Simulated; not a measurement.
# NiSb2: from the listed structure to its properties, part 3 of 3

Aim: for NiSb2, find the equilibrium cell, compute bands, density of states and charges and compare with the cell as listed.

DFT PBEsol, scalar-relativistic, plane waves, PAW. Earlier steps stand in the parts before.

## (4) Bands, states and charges

The input, input.yaml:

```yaml
crystal:
  lattice:
    - [5.1504399531, 0.0, 0.0]
    - [0.0, 6.2752737717, 0.0]
    - [0.0, 0.0, 3.8311616668]
  atoms:
    - { symbol: Ni, position: [0.0, 0.0, 0.0] }
    - { symbol: Ni, position: [0.5, 0.5, 0.5] }
    - { symbol: Sb, position: [0.2207161714, 0.3578192933, 0.0] }
    - { symbol: Sb, position: [0.7792838286, 0.6421807067, 0.0] }
    - { symbol: Sb, position: [0.7207161714, 0.1421807067, 0.5] }
    - { symbol: Sb, position: [0.2792838286, 0.8578192933, 0.5] }
basis:
  ecutwfc: 420
kpoints:
  mp_grid: { grid: [8, 6, 10] }
  band_path:
    path:
      - [[0.0, 0.0, 0.0], [0.5, 0.0, 0.0], [0.5, 0.5, 0.0], [0.0, 0.5, 0.0], [0.0, 0.0, 0.0], [0.0, 0.0, 0.5], [0.5, 0.0, 0.5], [0.5, 0.5, 0.5], [0.0, 0.5, 0.5], [0.0, 0.0, 0.5]]
      - [[0.5, 0.0, 0.0], [0.5, 0.0, 0.5]]
      - [[0.0, 0.5, 0.0], [0.0, 0.5, 0.5]]
      - [[0.5, 0.5, 0.0], [0.5, 0.5, 0.5]]
    npoints: 14
hamiltonian:
  xc: pbesol
scf:
  occupations: { method: gaussian, width: 0.1 }
  n_extra_bands: 15
output:
  forces: true
  stress: true
  eigenvalues: true
  populations: true
  dos: { projected: true, de: 0.02, nscf_kmesh: { grid: [12, 9, 15] } }
  bader: true
  write_density: true
  write_potential: true
  elf: true
  volumetric_format: npy
```

Started as:

```
dft run input.yaml --threads 1 --pin off --max-ram 2560MiB --backend cpu --events-out ev --progress --plain --runs-dir out
```

Standard output:

```text
Warning: RAYON_NUM_THREADS=1 ignored (pool sized by the plan → 1); use --threads N
scf.n_extra_bands = 15 over 48 filled bands (N_el = 96.0): the run solves 63 bands
Engine: dft, aarch64-unknown-linux-gnu
Pseudopotentials: kind: paw
Pseudopotential: Ni, paw, valence charge 18, recommended cutoff 420 eV (normal), Ni.paw
Pseudopotential: Sb, paw, valence charge 15, recommended cutoff 420 eV (normal), Sb.paw
Functional definition: PBEsol
  exchange = pbesol_x
  correlation = pbesol_c
Crystal: 6 atoms, lattice volume = 123.825 Å³
Basis set: ecut = 420 eV, 2433 PW (Γ), exchange–correlation on 72×90×54 points (8 copies of the dense FFT grid, shifted against one another)
Bands: 63, of which v1, the nominal top of the filled ones, is band 48 counted from 1 (47 counted from 0)
Symmetry: 8 space group operations
Space group: Pnnm (ITA 58), of the structure as read, at distance tolerance 5.0e-5 Å
k-points: 120 of 480
Non-local potential: Ni, projectors of the file, l = 0: 3, l = 1: 2, l = 2: 3, l = 3: 1
Non-local potential: Sb, projectors of the file, l = 0: 2, l = 1: 2, l = 2: 2, l = 3: 2
PAW form: soft (Blöchl's): semilocal exchange-correlation on the pseudo side does not see the compensation charge
PAW frozen core: Ni, regenerated for the run's functional, and the local potential with it (the file was generated under x = pbe(κ = 0.804, μ = 0.2195149727645171), c = pbe(β = 0.06672455060314922))
PAW frozen core: Sb, regenerated for the run's functional, and the local potential with it (the file was generated under x = pbe(κ = 0.804, μ = 0.2195149727645171), c = pbe(β = 0.06672455060314922))
PAW one-centre angular grid: Ni, 590 points (default); XC on 64 Gauss nodes
PAW one-centre angular grid: Sb, 590 points (default); XC on 64 Gauss nodes
Initial density: superposition of atomic densities (neutral atoms: chi_scale 0, normalization atom), corrected by the library's trained network
Initial wavefunctions: pseudopotential atomic-orbital guess
Functional: x = pbesol(κ = 0.804, μ = 0.12345679012345678), c = pbesol(β = 0.046)
SCF iter   1: F=—  HF=-37243.725393 eV  |F-HF|=—  |Δ(HF+E_count)|=         —  Δρ=1.66e-2  dr2=2.38e-1  ethr=1.77e-3  ⟨swp⟩=7.0  Hψ=31236  notcnv=0  defer=419
preconditioner: auto → Kerker (q_TF=auto, 2.615 Å⁻¹)  [metal: Δε(μ)=0.009 eV  Ē_g=21.863 eV  σ=0.100 eV  W_gap=0.05  n_scr=38 (ndim 8)  ℏωp=29.8 eV  f_vac=0.001  D(μ)=2.75/eV (n_scr^D=16)]
SCF iter   2: F=—  HF=-37243.705720 eV  |F-HF|=—  |Δ(HF+E_count)|=   1.97e-2  Δρ=5.35e-3  dr2=3.00e-2  ethr=2.48e-4  ⟨swp⟩=2.0  Hψ=9459  notcnv=0  defer=570
SCF iter   3: F=—  HF=-37243.703302 eV  |F-HF|=—  |Δ(HF+E_count)|=   2.42e-3  Δρ=1.19e-3  dr2=2.46e-3  ethr=3.12e-5  ⟨swp⟩=1.0  Hψ=6572  notcnv=0  defer=570
SCF iter   4: F=—  HF=-37243.703064 eV  |F-HF|=—  |Δ(HF+E_count)|=   2.38e-4  Δρ=2.04e-4  dr2=1.00e-4  ethr=2.56e-6  ⟨swp⟩=2.0  Hψ=7831  notcnv=0  defer=570
SCF iter   5: F=—  HF=-37243.703057 eV  |F-HF|=—  |Δ(HF+E_count)|=   7.10e-6  Δρ=6.87e-5  dr2=1.05e-5  ethr=1.04e-7  ⟨swp⟩=2.1  Hψ=11002  notcnv=0  defer=570
SCF iter   6: F=—  HF=-37243.703058 eV  |F-HF|=—  |Δ(HF+E_count)|=   1.13e-6  Δρ=3.01e-5  dr2=1.60e-6  ethr=1.10e-8  ⟨swp⟩=2.1  Hψ=11232  notcnv=0  defer=570
SCF iter   7: F=-37243.703058 eV  HF=-37243.703058 eV  |F-HF|=2.66e-8  |Δ(HF+E_count)|=   2.99e-8  Δρ=7.71e-6  dr2=9.94e-8  ethr=1.04e-10  ⟨swp⟩=14.4  Hψ=63163  notcnv=0
SCF 1 converged in 7 iterations: F = -37243.703058 eV  dr2 = 9.94e-8
NSCF: frozen V_eff on 172 k-points
NSCF: frozen V_eff on 280 k-points
SCF converged after 7 iterations
Free energy (F): -37243.703058 eV
Harris-Foulkes:  -37243.703058 eV  (|F-HF|=2.66e-8)
Internal energy: -37243.688489 eV  (E = F + TS)
E sigma→0 (E₀):  -37243.695773 eV
Entropy (-TS):   -0.014569 eV (-2.428 meV/atom)
Fermi energy:    13.155096 eV
--- Per-component energies (eV) ---
  E_band       = -1239.508476
  E_kinetic    = 1405.109944
  E_local      = -14847.898610  (includes V_loc(G=0)·N_el)
  E_nonlocal   = 2735.771550
  E_hartree    = 6557.849024
  E_xc         = -722.459132
  E_vxc        = -610.085412  (∫ρ·V_xc dr)
  E_paw        = -21196.771224  (= ΣΔE_a)
  E_vpaw       = -3038.113688  (= ΣTr[D̂ρ^β])
  E_aug_tail   = 0.000956  (compensation charges beyond the density's cutoff)
  E_ewald      = -11177.013003
  E_core_change = 1.722006  (= ΣΔE_core)
  E_smearing   = -0.014569  (= −TS)
  E_closure    = 0.000000  (closes the sum)
  Σ components = -37243.703058   (vs F -37243.703058, Δ=0.00e0)
--- Forces (eV/Å), atoms counted from 1 ---
  atom   1  Ni     0.00000000    -0.00000000     0.00000000
  atom   2  Ni     0.00000000    -0.00000000     0.00000000
  atom   3  Sb     0.00046212     0.00142763     0.00000000
  atom   4  Sb    -0.00046212    -0.00142763     0.00000000
  atom   5  Sb     0.00046212    -0.00142763     0.00000000
  atom   6  Sb    -0.00046212     0.00142763     0.00000000
  max |Σ_I F_I| component: 1.39e-17 eV/Å
--- Stress (GPa, compression-positive) ---
        0.009712       0.000000      -0.000000
        0.000000      -0.010343      -0.000000
       -0.000000      -0.000000       0.012563
  P = ⅓ Tr σ = 0.0040 GPa (0.040 kbar)
--- Band table (eV; the first three rows and the last of 120) ---
  k-point 0: bands = ["-90.1054", "-90.1054", "-50.7125", "-50.7125", "-50.6554", "-50.6553", "-50.6091", "-50.6090", "-15.9144", "-15.9053", "-15.8507", "-15.8337", "-15.8126", "-15.8071", "-15.8061", "-15.8049", "-15.7887", "-15.7822", "-15.7805", "-15.7746", "-15.7687", "-15.7638", "-15.7616", "-15.7576", "-15.7559", "-15.7540", "-15.7414", "-15.7300", "0.3299", "3.5409", "3.8276", "5.0930", "7.1061", "8.5186", "9.4215", "10.0576", "10.2302", "10.3808", "10.6114", "10.7882", "10.9245", "10.9250", "10.9680", "11.0358", "11.0961", "11.4892", "12.0043", "12.8300", "14.6838", "15.9290", "16.0647", "16.3717", "16.6004", "16.8838", "18.4059", "18.6472", "19.3547", "19.7319", "19.7667", "20.4911", "21.0012", "21.8428", "22.6704"]
  k-point 1: bands = ["-90.1054", "-90.1054", "-50.7125", "-50.7125", "-50.6554", "-50.6554", "-50.6091", "-50.6090", "-15.9138", "-15.9057", "-15.8499", "-15.8334", "-15.8134", "-15.8102", "-15.8065", "-15.8005", "-15.7890", "-15.7816", "-15.7800", "-15.7732", "-15.7689", "-15.7655", "-15.7646", "-15.7563", "-15.7539", "-15.7511", "-15.7424", "-15.7300", "0.4248", "3.5666", "3.8987", "5.1254", "7.1970", "8.5048", "9.4577", "9.8913", "10.0171", "10.1929", "10.6311", "10.7694", "10.8876", "10.9513", "10.9599", "11.0470", "11.1694", "11.6317", "11.8202", "13.0279", "14.0060", "14.8616", "15.9953", "16.2823", "17.0621", "17.2091", "18.1028", "18.4080", "18.7126", "20.7350", "20.7878", "20.8899", "21.1693", "21.4896", "22.0897"]
  k-point 2: bands = ["-90.1054", "-90.1054", "-50.7125", "-50.7125", "-50.6555", "-50.6555", "-50.6091", "-50.6090", "-15.9124", "-15.9067", "-15.8477", "-15.8325", "-15.8156", "-15.8155", "-15.8050", "-15.7946", "-15.7898", "-15.7795", "-15.7794", "-15.7736", "-15.7699", "-15.7697", "-15.7605", "-15.7542", "-15.7531", "-15.7452", "-15.7449", "-15.7302", "0.7058", "3.5966", "4.1039", "5.2060", "7.4384", "8.3436", "9.5479", "9.5584", "9.5701", "9.9262", "10.6568", "10.7631", "10.8533", "10.9424", "11.0469", "11.2121", "11.2927", "11.4146", "11.6719", "12.9995", "13.3189", "13.9278", "14.6157", "16.1083", "16.9101", "17.1034", "17.7077", "18.7902", "19.3336", "20.0179", "20.2214", "21.8882", "22.5484", "22.5704", "22.9216"]
  k-point 119: bands = ["-90.1054", "-90.1054", "-50.7125", "-50.7125", "-50.6558", "-50.6558", "-50.6090", "-50.6090", "-15.9044", "-15.9044", "-15.8346", "-15.8346", "-15.8319", "-15.8319", "-15.7987", "-15.7987", "-15.7859", "-15.7859", "-15.7727", "-15.7727", "-15.7610", "-15.7610", "-15.7506", "-15.7506", "-15.7493", "-15.7493", "-15.7381", "-15.7381", "3.3902", "3.3902", "4.0865", "4.0865", "7.2382", "7.2382", "7.7213", "7.7213", "10.1322", "10.1322", "10.5302", "10.5302", "10.8607", "10.8607", "11.1188", "11.1188", "11.1372", "11.1372", "12.8450", "12.8450", "14.7215", "14.7215", "15.3803", "15.3803", "15.5410", "15.5410", "18.7436", "18.7436", "19.0658", "19.0658", "20.3958", "20.3958", "20.7370", "20.7370", "25.7017"]
--- Löwdin populations: 6 sites ---
  site symbol       q [e]
     0     Ni     17.6149
     1     Ni     17.6149
     2     Sb     15.0495
     3     Sb     15.0495
     4     Sb     15.0495
     5     Sb     15.0495
  spilling = 0.005959 (of n_electrons = 96.000000)
--- Bader charges: 6 sites ---
  site symbol  charge [e]  shift [e]
     0     Ni     -0.3831     0.0058
     1     Ni     -0.3831     0.0058
     2     Sb      0.1915     0.0029
     3     Sb      0.1915     0.0029
     4     Sb      0.1915     0.0029
     5     Sb      0.1915     0.0029
  estimated error of the sums over rays = 3.7e-4 e
```

Run time: 3.6 min. Hardware: 1 thread of Arm Neoverse V2, shared host; peak memory 1.4 GiB.

Per atom:

| atom | Löwdin electrons | Bader charge (e) | Bader volume (Å³) |
| --- | --- | --- | --- |
| Ni1 | 17.61 | -0.38 | 14.2 |
| Ni2 | 17.61 | -0.38 | 14.2 |
| Sb3 | 15.05 | +0.19 | 23.9 |
| Sb4 | 15.05 | +0.19 | 23.9 |
| Sb5 | 15.05 | +0.19 | 23.9 |
| Sb6 | 15.05 | +0.19 | 23.9 |

The Löwdin counts miss 0.57 of the 96 electrons, which the atomic orbitals do not span, so they are no charges.

bands.tsv at the labelled points (eV, zero at the Fermi level; the bands nearest the Fermi level):

| point | band 45 | band 46 | band 47 | band 48 | band 49 | band 50 | band 51 | band 52 |
| --- | --- | --- | --- | --- | --- | --- | --- | --- |
| Γ | -2.06 | -1.67 | -1.15 | -0.33 | 1.53 | 2.77 | 2.91 | 3.22 |
| X | 0.03 | 0.03 | 0.04 | 0.04 | 2.43 | 2.43 | 2.52 | 2.52 |
| S | 0.08 | 0.08 | 0.18 | 0.18 | 0.45 | 0.45 | 1.80 | 1.80 |
| Y | -1.42 | -1.42 | -0.60 | -0.60 | 1.27 | 1.27 | 3.01 | 3.01 |
| Γ | -2.06 | -1.67 | -1.15 | -0.33 | 1.53 | 2.77 | 2.91 | 3.22 |
| Z | -1.76 | -1.76 | -1.58 | -1.58 | 0.82 | 0.82 | 1.17 | 1.17 |
| U | -2.03 | -2.03 | -1.74 | -1.74 | -0.40 | -0.40 | 3.72 | 3.72 |
| R | -2.02 | -2.02 | -0.31 | -0.31 | 1.57 | 1.57 | 2.23 | 2.23 |
| T | -2.03 | -2.03 | -1.38 | -1.38 | -0.74 | -0.74 | 1.07 | 1.07 |
| Z | -1.76 | -1.76 | -1.58 | -1.58 | 0.82 | 0.82 | 1.17 | 1.17 |
| X | 0.03 | 0.03 | 0.04 | 0.04 | 2.43 | 2.43 | 2.52 | 2.52 |
| U | -2.03 | -2.03 | -1.74 | -1.74 | -0.40 | -0.40 | 3.72 | 3.72 |
| Y | -1.42 | -1.42 | -0.60 | -0.60 | 1.27 | 1.27 | 3.01 | 3.01 |
| T | -2.03 | -2.03 | -1.38 | -1.38 | -0.74 | -0.74 | 1.07 | 1.07 |
| S | 0.08 | 0.08 | 0.18 | 0.18 | 0.45 | 0.45 | 1.80 | 1.80 |
| R | -2.02 | -2.02 | -0.31 | -0.31 | 1.57 | 1.57 | 2.23 | 2.23 |

Counts of states by energy window (eV from the Fermi level), total and by projection:

```
from  to  total  Ni 3d  Sb 5p
  -8  -7   0.07   0.00   0.00
  -7  -6   0.01   0.00   0.01
  -6  -5   2.49   0.24   1.85
  -5  -4   3.04   0.71   1.94
  -4  -3   5.93   3.24   2.33
  -3  -2  12.04   9.38   2.09
  -2  -1   6.07   3.42   2.27
  -1   0   2.40   0.66   1.46
   0   1   2.76   0.74   1.59
   1   2   2.91   0.52   1.97
   2   3   2.83   0.33   2.10
   3   4   2.90   0.20   2.16
   4   5   1.94   0.06   0.91
   5   6   2.74   0.04   0.51
```

Below -8 eV lie 64 or so more states.

Density in a lattice plane of the grid's cell (edges 5.15 and 6.28 Å, at 0.000 of the third edge), which holds Ni and Sb.

Ten even steps from ' ' (0.04 e/Å³) to '@' (60.59 e/Å³):
```
==::                                  ::
                                        
                                        
                                        
                                        
                              ....      
                            ..----..    
                              ::::..    
                                        
                                        
                                        
      ..::::                            
      ..----..                          
        ....                            
                                        
                                        
                                        
                                        
==::                                  ::
@@++..                              ..++
```
Columns run along the first of these edges and rows up along the second, over one cell in 20 and 20 even steps from the bottom left corner. Atoms in the plane (fractional): Ni at (0.00, 0.00), Sb at (0.22, 0.36), Sb at (0.78, 0.64).

ELF in the same plane.

Values, 12 rows by 10 columns:
```
0.36 0.25 0.22 0.26 0.11 0.04 0.11 0.29 0.25 0.22
0.23 0.21 0.26 0.20 0.09 0.08 0.29 0.46 0.50 0.39
0.45 0.23 0.12 0.08 0.07 0.21 0.38 0.31 0.22 0.36
0.37 0.21 0.07 0.06 0.09 0.32 0.34 0.04 0.00 0.18
0.49 0.44 0.31 0.25 0.18 0.29 0.35 0.11 0.02 0.24
0.69 0.44 0.34 0.35 0.36 0.24 0.36 0.35 0.34 0.44
0.49 0.24 0.02 0.11 0.35 0.29 0.18 0.25 0.31 0.44
0.37 0.18 0.00 0.04 0.34 0.32 0.09 0.06 0.07 0.21
0.45 0.36 0.22 0.31 0.38 0.21 0.07 0.08 0.12 0.23
0.23 0.39 0.50 0.46 0.29 0.08 0.09 0.20 0.26 0.21
0.36 0.22 0.25 0.29 0.11 0.04 0.11 0.26 0.22 0.25
0.73 0.38 0.19 0.23 0.10 0.04 0.10 0.23 0.19 0.38
```
Columns run along the first of these edges and rows up along the second, over one cell in 10 and 12 even steps from the bottom left corner. Atoms in the plane (fractional): Ni at (0.00, 0.00), Sb at (0.22, 0.36), Sb at (0.78, 0.64).

Both are smooth fields of the valence electrons: close to the nuclei they are not physical.

Maxima of ELF outside the ion cores: 0.69 on the Sb–Sb line, 1.4 Å from Sb; 0.53 on the Sb–Ni line, 1.3 Å from Sb; 0.53 between the atoms, 1.3 Å from Sb.

## (5) The cell as listed, for comparison

The input, input.yaml:

```yaml
crystal:
  lattice:
    - [5.1823, 0.0, 0.0]
    - [0.0, 6.3168, 0.0]
    - [0.0, 0.0, 3.8403]
  atoms:
    - { symbol: Ni, position: [0.0, 0.0, 0.0] }
    - { symbol: Ni, position: [0.5, 0.5, 0.5] }
    - { symbol: Sb, position: [0.2189, 0.3593, 0.0] }
    - { symbol: Sb, position: [0.7811, 0.6407, 0.0] }
    - { symbol: Sb, position: [0.7189, 0.1407, 0.5] }
    - { symbol: Sb, position: [0.2811, 0.8593, 0.5] }
basis:
  ecutwfc: 420
kpoints:
  mp_grid: { grid: [8, 6, 10] }
hamiltonian:
  xc: pbesol
scf:
  occupations: { method: gaussian, width: 0.1 }
output:
  forces: true
  stress: true
  eigenvalues: true
  populations: true
```

Started as:

```
dft run input.yaml --threads 1 --pin off --max-ram 2560MiB --backend cpu --events-out ev --progress --plain --runs-dir out
```

Standard output, shortened:

```text
[...]
SCF converged after 8 iterations
Free energy (F): -37243.691403 eV
[...]
E sigma→0 (E₀):  -37243.683948 eV
Entropy (-TS):   -0.014909 eV (-2.485 meV/atom)
Fermi energy:    12.881061 eV
[...]
--- Forces (eV/Å), atoms counted from 1 ---
  atom   1  Ni     0.00000000     0.00000000     0.00000000
  atom   2  Ni     0.00000000     0.00000000     0.00000000
  atom   3  Sb     0.07526920    -0.07654757     0.00000000
[...]
       -1.142674       0.000000       0.000000
        0.000000      -1.812424       0.000000
        0.000000       0.000000      -1.398241
  P = ⅓ Tr σ = -1.4511 GPa (-14.511 kbar)
--- Band table (eV; the first three rows and the last of 120) ---
[...]
--- Löwdin populations: 6 sites ---
  site symbol       q [e]
     0     Ni     17.6119
     1     Ni     17.6119
     2     Sb     15.0523
     3     Sb     15.0523
     4     Sb     15.0523
     5     Sb     15.0523
  spilling = 0.005904 (of n_electrons = 96.000000)
```

Run time: 54 s. Hardware: 1 thread of Arm Neoverse V2, shared host; peak memory 0.77 GiB.

By site:

| atom | Löwdin electrons |
| --- | --- |
| Ni1 | 17.61 |
| Ni2 | 17.61 |
| Sb3 | 15.05 |
| Sb4 | 15.05 |
| Sb5 | 15.05 |
| Sb6 | 15.05 |

The Löwdin counts miss 0.57 of the 96 electrons, which the atomic orbitals do not span, so they are no charges.

## (6) Atoms relaxed in the listed cell

input.yaml, as its differences from that of step 5:

```diff
@@ -24,2 +24,5 @@
   eigenvalues: true
-  populations: true
+relax:
+  adjacent_minimum: "off"
+  f_tol: 0.01
+  max_steps: 40
```

Started as:

```
dft run input.yaml --threads 1 --pin off --max-ram 2560MiB --backend cpu --events-out ev --progress --plain --runs-dir out
```

Standard output, shortened:

```text
Warning: output.stress: scf.convergence.dr2_threshold = 1e-7 eV (the SCF's general default) is looser than the 6e-10 eV advised for a printed stress (1e-10 eV for each atom of the cell: 6). What an SCF threshold leaves in a stress goes as its square root, and in the free energy as the [...]
Warning: RAYON_NUM_THREADS=1 ignored (pool sized by the plan → 1); use --threads N
[...]
Pseudopotentials: kind: paw
Pseudopotential: Ni, paw, valence charge 18, recommended cutoff 420 eV (normal), Ni.paw
Pseudopotential: Sb, paw, valence charge 15, recommended cutoff 420 eV (normal), Sb.paw
[...]
  P = ⅓ Tr σ = -1.4801 GPa (-14.801 kbar)
--- Band table (eV; the first three rows and the last of 120) ---
[...]
--- Relaxed structure (3 steps of the walk, 2 accepted, 0 SCFs on fresh bases) ---
  F+E_penalty+E_count = -37243.69374222 eV   max|allowed force component| = 4.028e-3 eV/Å
  atoms:
    - { symbol: Ni, position: [-2.789500601368773e-20, 4.5770101844204e-20, 0.0] }
    - { symbol: Ni, position: [0.5, 0.5, 0.5] }
    - { symbol: Sb, position: [0.22035942555826163, 0.3580547177275218, 0.0] }
    - { symbol: Sb, position: [0.7796405744417384, 0.6419452822724783, 0.0] }
    - { symbol: Sb, position: [0.7203594255582616, 0.14194528227247824, 0.5] }
    - { symbol: Sb, position: [0.2796405744417384, 0.8580547177275217, 0.5] }
```

Wall time 2.6 min (1 thread of Arm Neoverse V2, shared host); peak memory 0.8 GiB.

Step by step:

```csv
step,E - E(step 1) (eV/cell),largest force component (eV/Å)
1,0.0000,0.0765
2,0.0043,0.1377
3,-0.0023,0.0040
```

Step 1 is the start. Step 2 was tried and not accepted.

## (7) Results

This closing draws on all 3 parts. Changes of volume or cell count from the first structure of part 1.

| quantity | value |
| --- | --- |
| relaxed cell | a = 5.150 Å, b = 6.275 Å, c = 3.831 Å, α = 90.00°, β = 90.00°, γ = 90.00° |
| space group (0.01 Å) | Pnnm (No. 58) |
| volume | 20.64 Å³/atom |
| formation energy (elements from runs with the same settings, not shown) | -0.24 eV/atom |
| gap | none (metal) |
| states at the Fermi level | 2.82 per eV per cell |
| Bader charges | Ni -0.38, Sb +0.19 e |
| listed cell | 2.0 meV/atom above the relaxed cell, -1.5 GPa, gap none (metal) |
| listed cell, atoms relaxed | 1.6 meV/atom above the relaxed cell, -1.5 GPa, gap none (metal) |

What this shows: The relaxed volume is 1.5 % smaller than at the start. The start is a reported cell, which holds thermal expansion that this zero-temperature run lacks. It comes out metallic. Of the projected weight within 0.25 eV of the Fermi level, the largest part is Sb 5p (56 %) and Ni 3d (32 %). Bader charges go up to 0.4 e. These runs have no spin-orbit coupling; with Sb it would split and shift bands. A spin-polarised run here lost its starting moments, which speaks against magnetism, though one start doesn't rule it out.
